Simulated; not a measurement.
# TiPt3 (111): surface energy and levels

Aim: for TiPt3, cut the (111) surface, relax it and get its surface energy and levels.

Method: DFT PBE, scalar-relativistic, plane waves, PAW.

2 further runs of the same task are left out: 2 set aside as unsound or not needed.

### 1 The system as given

It takes space group Pm-3m (No. 221, cubic). Conventional cell: a = 3.948 Å, b = 3.948 Å, c = 3.948 Å, α = 90.00°, β = 90.00°, γ = 90.00°. Ti (site symmetry m-3m) is surrounded by 12 Pt at 2.79 Å. Around Pt (site symmetry 4/mmm) lie 4 Ti at 2.79 Å and 8 Pt at 2.79 Å.

Structure file:

```cif
data_structure
_symmetry_space_group_name_H-M 'P 1'
_symmetry_Int_Tables_number 1
_cell_length_a 3.9482
_cell_length_b 3.9482
_cell_length_c 3.9482
_cell_angle_alpha 90.000
_cell_angle_beta 90.000
_cell_angle_gamma 90.000
_cell_volume 61.54
loop_
_atom_site_label
_atom_site_type_symbol
_atom_site_fract_x
_atom_site_fract_y
_atom_site_fract_z
_atom_site_occupancy
Ti1 Ti 0.00000 0.00000 0.00000 1
Pt1 Pt 0.00000 0.50000 0.50000 1
Pt2 Pt 0.50000 0.00000 0.50000 1
Pt3 Pt 0.50000 0.50000 0.00000 1
```

This cell was relaxed beforehand with the same method: volume 15.39 Å³/atom, gap on the mesh none (metal).

### 2 Bulk reference on the slab's mesh

input.yaml reads:

```yaml
crystal:
  lattice:
    - [5.5835757705, 0.0, 0.0]
    - [-2.7917878853, 4.8355184612, 0.0]
    - [2.7917878853, 1.6118394871, 2.279485263]
  atoms:
    - { symbol: Ti, position: [0.0, 0.0, 0.0] }
    - { symbol: Pt, position: [0.5, 0.5, 0.0] }
    - { symbol: Pt, position: [0.5, 0.0, 0.0] }
    - { symbol: Pt, position: [0.0, 0.5, 0.0] }
basis:
  ecutwfc: 420
kpoints:
  mp_grid: { grid: [9, 9, 15] }
hamiltonian:
  xc: pbe
scf:
  occupations: { method: gaussian, width: 0.1 }
output:
  forces: true
  stress: true
  eigenvalues: true
```

Launch:

```sh
$ dft run input.yaml --threads 2 --pin off --max-ram 5120MiB --backend cpu --events-out ev --progress --plain --runs-dir out
```

The log of the run (excerpt; [...] marks lines left out):

```text
[...]
SCF converged after 6 iterations
Free energy (F): -40072.143548 eV
[...]
E sigma→0 (E₀):  -40072.140726 eV
Entropy (-TS):   -0.005644 eV (-1.411 meV/atom)
Fermi energy:    21.500892 eV
[...]
--- Forces (eV/Å), atoms counted from 1 ---
  atom   1  Ti     0.00000000     0.00000000     0.00000000
  atom   2  Pt    -0.00000000     0.00000000     0.00000000
  atom   3  Pt     0.00000000     0.00000000     0.00000000
  atom   4  Pt     0.00000000     0.00000000     0.00000000
[...]
--- Stress (GPa, compression-positive) ---
       -0.032101      -0.012637      -0.019904
       -0.012637      -0.017509      -0.011491
       -0.019904      -0.011492      -0.040549
  P = ⅓ Tr σ = -0.0301 GPa (-0.301 kbar)
--- Band table (eV; the first three rows and the last of 340) ---
[...]
```

Run time: 31 s. Hardware: 2 threads of Intel Xeon at 2.50GHz (Skylake/Cascade Lake), shared host; peak memory 0.81 GiB.

Bulk reference and slab share their plane, in-plane mesh and smearing. Its energy with the smearing taken to zero: -10018.0352 eV/atom.

### 3 The (111) slab

Miller indices refer to the conventional cell of the relaxed bulk, Pm-3m (No. 221): a = 3.948 Å, b = 3.948 Å, c = 3.948 Å, α = 90.00°, β = 90.00°, γ = 90.00°.

Cut from the relaxed bulk: a (111) slab, 4.6 Å thick as cut, with 15 Å of vacuum; its outer planes are TiPt3 (top) and TiPt3 (bottom).

The slab as cut. Its planes from the bottom up:

```csv
plane,atoms per cell,height over the lowest (Å)
1,TiPt3,0.00
2,TiPt3,2.28
3,TiPt3,4.56
```

[end of part 1 of 3]
